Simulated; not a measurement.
# Bi2Se3: a sublattice displacement scan, part 2 of 2

The task, for Bi2Se3: measure how stiffly every Se atom is held.

DFT PBEsol, scalar-relativistic, plane waves, PAW. The steps go on from the part before.

## 6. Point x = -0.050 Å

The input, input.yaml:

```yaml
crystal:
  lattice:
    - [2.0714992968, 1.1959806766, 9.54533]
    - [-2.0714992968, 1.1959806766, 9.54533]
    - [0.0, -2.3919613533, 9.54533]
  atoms:
    - { symbol: Bi, position: [0.4008, 0.4008, 0.4008] }
    - { symbol: Bi, position: [0.5992, 0.5992, 0.5992] }
    - { symbol: Se, position: [0.0097439238, -0.0065176313, -0.0065176313] }
    - { symbol: Se, position: [0.2214439238, 0.2051823687, 0.2051823687] }
    - { symbol: Se, position: [0.7980439238, 0.7817823687, 0.7817823687] }
basis:
  ecutwfc: 420
kpoints:
  mp_grid: { grid: [12, 12, 12] }
hamiltonian:
  xc: pbesol
scf:
  occupations: { method: gaussian, width: 0.03 }
output:
  forces: true
  stress: true
  eigenvalues: true
  write_density: true
  write_potential: true
  elf: true
  volumetric_format: npy
```

The run is started by

```bash
dft run input.yaml --threads 1 --pin off --max-ram 2560MiB --backend cpu --events-out ev --progress --plain --runs-dir out
```

Standard output:

```text
Warning: RAYON_NUM_THREADS=1 ignored (pool sized by the plan → 1); use --threads N
basis.fft_grid_basis auto: the FFT boxes are laid along the combinations [[1, -1, 0], [0, 1, 0], [0, -1, 1]] of the cell's own vectors, 4.143, 9.840 and 4.143 Å long. The dense box has 30×72×30 points. Along the cell's own vectors, as sized, it would have 72×72×72, 5.76 times as many. Of the 2 symmetry operations that the crystal satisfies within crystal.symmetry.tolerance (time reversal apart; of a slab, those that keep its plane) the dense box along the cell's own vectors carries 2, and the one as laid loses 1 of those. basis.fft_grid_basis: typed keeps the cell's own vectors: state it where this run's energies or levels are differenced outside the engine with another run's, or held beside a run that keeps those vectors. Those combinations have planes normal to reciprocal vector 3, as the cell's own vectors have. Each planar average written beside output.write_density, output.write_potential has a row for each plane of the box: 30. The volumetric files lie along those combinations, not along the cell's own vectors: a cube or XSF file states them, and fields.json those of NumPy files.
Engine: dft, x86_64-unknown-linux-gnu
Pseudopotentials: kind: paw
Pseudopotential: Bi, paw, valence charge 15, recommended cutoff 420 eV (normal), Bi.paw
Pseudopotential: Se, paw, valence charge 16, recommended cutoff 420 eV (normal), Se.paw
Functional definition: PBEsol
  exchange = pbesol_x
  correlation = pbesol_c
Crystal: 5 atoms, lattice volume = 141.890 Å³
Basis set: ecut = 420 eV, 2743 PW (Γ), FFT grids on a1−a2, a2, −a2+a3, exchange–correlation on 60×144×60 points (8 copies of the dense FFT grid, shifted against one another)
Bands: 47, of which v1, the nominal top of the filled ones, is band 39 counted from 1 (38 counted from 0)
Symmetry: 2 space group operations
Space group: Cm (ITA 8), of the structure as read, at distance tolerance 5.2e-5 Å
k-points: 476 of 1728 (time reversal used)
Non-local potential: Bi, projectors of the file, l = 0: 2, l = 1: 2, l = 2: 2, l = 3: 2
Non-local potential: Se, projectors of the file, l = 0: 2, l = 1: 2, l = 2: 3, l = 3: 1
PAW form: soft (Blöchl's): semilocal exchange-correlation on the pseudo side does not see the compensation charge
PAW frozen core: Bi, regenerated for the run's functional, and the local potential with it (the file was generated under x = pbe(κ = 0.804, μ = 0.2195149727645171), c = pbe(β = 0.06672455060314922))
PAW frozen core: Se, regenerated for the run's functional, and the local potential with it (the file was generated under x = pbe(κ = 0.804, μ = 0.2195149727645171), c = pbe(β = 0.06672455060314922))
PAW one-centre angular grid: Bi, 590 points (default); XC on 64 Gauss nodes
PAW one-centre angular grid: Se, 590 points (default); XC on 64 Gauss nodes
Initial density: superposition of atomic densities (neutral atoms: chi_scale 0, normalization atom), corrected by the library's trained network
Initial wavefunctions: pseudopotential atomic-orbital guess
Functional: x = pbesol(κ = 0.804, μ = 0.12345679012345678), c = pbesol(β = 0.046)
SCF iter   1: F=—  HF=-40758.510287 eV  |F-HF|=—  |Δ(HF+E_count)|=         —  Δρ=3.03e-3  dr2=3.41e-2  ethr=1.77e-3  ⟨swp⟩=7.9  Hψ=89475  notcnv=0  defer=74
preconditioner: auto → Resta (q_TF=auto, 2.469 Å⁻¹)  ε∞=4.1  [insulator: Δε(μ)=0.177 eV  Ē_g=9.315 eV  σ=0.030 eV  W_gap=1.00  n_scr=36 (ndim 8)  ℏωp=16.5 eV  f_vac=0.032  D(μ)=0.00/eV (n_scr^D=0)  ε∞_Penn≈4.1]
SCF iter   2: F=—  HF=-40758.501587 eV  |F-HF|=—  |Δ(HF+E_count)|=   8.70e-3  Δρ=1.25e-3  dr2=4.24e-3  ethr=4.38e-5  ⟨swp⟩=2.8  Hψ=38752  notcnv=0  defer=711
SCF iter   3: F=—  HF=-40758.501091 eV  |F-HF|=—  |Δ(HF+E_count)|=   4.96e-4  Δρ=6.56e-4  dr2=9.49e-4  ethr=5.44e-6  ⟨swp⟩=1.9  Hψ=25363  notcnv=0  defer=711
SCF iter   4: F=—  HF=-40758.501053 eV  |F-HF|=—  |Δ(HF+E_count)|=   3.77e-5  Δρ=2.48e-4  dr2=1.08e-4  ethr=1.22e-6  ⟨swp⟩=3.0  Hψ=35887  notcnv=0  defer=711
SCF iter   5: F=—  HF=-40758.501080 eV  |F-HF|=—  |Δ(HF+E_count)|=   2.64e-5  Δρ=9.21e-5  dr2=1.28e-5  ethr=1.38e-7  ⟨swp⟩=2.1  Hψ=26789  notcnv=0  defer=711
SCF iter   6: F=—  HF=-40758.501082 eV  |F-HF|=—  |Δ(HF+E_count)|=   1.77e-6  Δρ=2.04e-5  dr2=8.33e-7  ethr=1.64e-8  ⟨swp⟩=2.0  Hψ=39093  notcnv=0  defer=711
SCF iter   7: F=—  HF=-40758.501082 eV  |F-HF|=—  |Δ(HF+E_count)|=   4.89e-7  Δρ=1.01e-5  dr2=1.63e-7  ethr=1.28e-10  ⟨swp⟩=15.2  Hψ=222240  notcnv=0
```

Wall time 5.5 min (1 thread of Intel Xeon Platinum 8488C (Sapphire Rapids), shared host).

The run hit its time limit, so its numbers aren't used.

## 7. x = 0.025 Å

The input, input.yaml:

```yaml
crystal:
  lattice:
    - [2.0714992968, 1.1959806766, 9.54533]
    - [-2.0714992968, 1.1959806766, 9.54533]
    - [0.0, -2.3919613533, 9.54533]
  atoms:
    - { symbol: Bi, position: [0.4008, 0.4008, 0.4008] }
    - { symbol: Bi, position: [0.5992, 0.5992, 0.5992] }
    - { symbol: Se, position: [-0.0048719619, 0.0032588156, 0.0032588156] }
    - { symbol: Se, position: [0.2068280381, 0.2149588156, 0.2149588156] }
    - { symbol: Se, position: [0.7834280381, 0.7915588156, 0.7915588156] }
basis:
  ecutwfc: 420
kpoints:
  mp_grid: { grid: [12, 12, 12] }
hamiltonian:
  xc: pbesol
scf:
  occupations: { method: gaussian, width: 0.03 }
output:
  forces: true
  stress: true
  eigenvalues: true
```

The run is started by

```bash
dft run input.yaml --threads 1 --pin off --max-ram 2560MiB --backend cpu --events-out ev --progress --plain --runs-dir out
```

Standard output:

```text
Warning: RAYON_NUM_THREADS=1 ignored (pool sized by the plan → 1); use --threads N
basis.fft_grid_basis auto: the FFT boxes are laid along the combinations [[1, 0, -1], [0, 1, -1], [0, 0, 1]] of the cell's own vectors, 4.143, 4.143 and 9.840 Å long. The dense box has 30×30×72 points. Along the cell's own vectors, as sized, it would have 72×72×72, 5.76 times as many. Of the 2 symmetry operations that the crystal satisfies within crystal.symmetry.tolerance (time reversal apart; of a slab, those that keep its plane) the dense box along the cell's own vectors carries 2, and the one as laid loses 1 of those. basis.fft_grid_basis: typed keeps the cell's own vectors: state it where this run's energies or levels are differenced outside the engine with another run's, or held beside a run that keeps those vectors.
Engine: dft, x86_64-unknown-linux-gnu
Pseudopotentials: kind: paw
Pseudopotential: Bi, paw, valence charge 15, recommended cutoff 420 eV (normal), Bi.paw
Pseudopotential: Se, paw, valence charge 16, recommended cutoff 420 eV (normal), Se.paw
Functional definition: PBEsol
  exchange = pbesol_x
  correlation = pbesol_c
Crystal: 5 atoms, lattice volume = 141.890 Å³
Basis set: ecut = 420 eV, 2743 PW (Γ), FFT grids on a1−a3, a2−a3, a3, exchange–correlation on 60×60×144 points (8 copies of the dense FFT grid, shifted against one another)
Bands: 47, of which v1, the nominal top of the filled ones, is band 39 counted from 1 (38 counted from 0)
Symmetry: 2 space group operations
Space group: Cm (ITA 8), of the structure as read, at distance tolerance 5.2e-5 Å
k-points: 476 of 1728 (time reversal used)
Non-local potential: Bi, projectors of the file, l = 0: 2, l = 1: 2, l = 2: 2, l = 3: 2
Non-local potential: Se, projectors of the file, l = 0: 2, l = 1: 2, l = 2: 3, l = 3: 1
PAW form: soft (Blöchl's): semilocal exchange-correlation on the pseudo side does not see the compensation charge
PAW frozen core: Bi, regenerated for the run's functional, and the local potential with it (the file was generated under x = pbe(κ = 0.804, μ = 0.2195149727645171), c = pbe(β = 0.06672455060314922))
PAW frozen core: Se, regenerated for the run's functional, and the local potential with it (the file was generated under x = pbe(κ = 0.804, μ = 0.2195149727645171), c = pbe(β = 0.06672455060314922))
PAW one-centre angular grid: Bi, 590 points (default); XC on 64 Gauss nodes
PAW one-centre angular grid: Se, 590 points (default); XC on 64 Gauss nodes
Initial density: superposition of atomic densities (neutral atoms: chi_scale 0, normalization atom), corrected by the library's trained network
Initial wavefunctions: pseudopotential atomic-orbital guess
Functional: x = pbesol(κ = 0.804, μ = 0.12345679012345678), c = pbesol(β = 0.046)
SCF iter   1: F=—  HF=-40758.517924 eV  |F-HF|=—  |Δ(HF+E_count)|=         —  Δρ=3.03e-3  dr2=3.43e-2  ethr=1.77e-3  ⟨swp⟩=7.9  Hψ=89319  notcnv=0  defer=65
preconditioner: auto → Resta (q_TF=auto, 2.469 Å⁻¹)  ε∞=4.1  [insulator: Δε(μ)=0.116 eV  Ē_g=9.314 eV  σ=0.030 eV  W_gap=0.99  n_scr=36 (ndim 8)  ℏωp=16.5 eV  f_vac=0.033  D(μ)=0.00/eV (n_scr^D=0)  ε∞_Penn≈4.1]
SCF iter   2: F=—  HF=-40758.509161 eV  |F-HF|=—  |Δ(HF+E_count)|=   8.76e-3  Δρ=1.26e-3  dr2=4.27e-3  ethr=4.40e-5  ⟨swp⟩=2.8  Hψ=38821  notcnv=0  defer=711
SCF iter   3: F=—  HF=-40758.508660 eV  |F-HF|=—  |Δ(HF+E_count)|=   5.01e-4  Δρ=6.57e-4  dr2=9.46e-4  ethr=5.47e-6  ⟨swp⟩=1.9  Hψ=25629  notcnv=0  defer=235
automatic band count: iteration 3 solves 46 bands in place of 47: the levels show a gap, and the empty bands left out lie too high to hold charge; the band table lists the bands solved (type scf.n_extra_bands for more)
SCF iter   4: F=—  HF=-40758.508622 eV  |F-HF|=—  |Δ(HF+E_count)|=   3.84e-5  Δρ=2.47e-4  dr2=1.08e-4  ethr=1.21e-6  ⟨swp⟩=3.0  Hψ=35823  notcnv=0  defer=235
SCF iter   5: F=—  HF=-40758.508648 eV  |F-HF|=—  |Δ(HF+E_count)|=   2.61e-5  Δρ=9.24e-5  dr2=1.28e-5  ethr=1.38e-7  ⟨swp⟩=2.1  Hψ=26819  notcnv=0  defer=235
SCF iter   6: F=—  HF=-40758.508653 eV  |F-HF|=—  |Δ(HF+E_count)|=   5.55e-6  Δρ=2.04e-5  dr2=8.31e-7  ethr=1.65e-8  ⟨swp⟩=2.0  Hψ=38954  notcnv=0  defer=235
```

It took 2.7 min on 1 thread of Intel Xeon Platinum 8488C (Sapphire Rapids), shared host.

It was stopped at the time limit.

## 8. Results of the scan

```tsv
point	energy above the reference (meV/cell)	pressure (GPa)	largest force (eV/Å)
x = -0.100 Å	40.9	-0.1	0.64
x = 0.075 Å	22.8	-0.2	0.51
```

## 9. Outcome

This closing draws on all 2 parts.

```
         quantity                          value
  points finished                              2
costliest of them  40.9 meV/cell at x = -0.100 Å
```

What this shows: These few points are not enough to trace the curve. Spin-orbit coupling is left out, which matters for the bands of Bi.
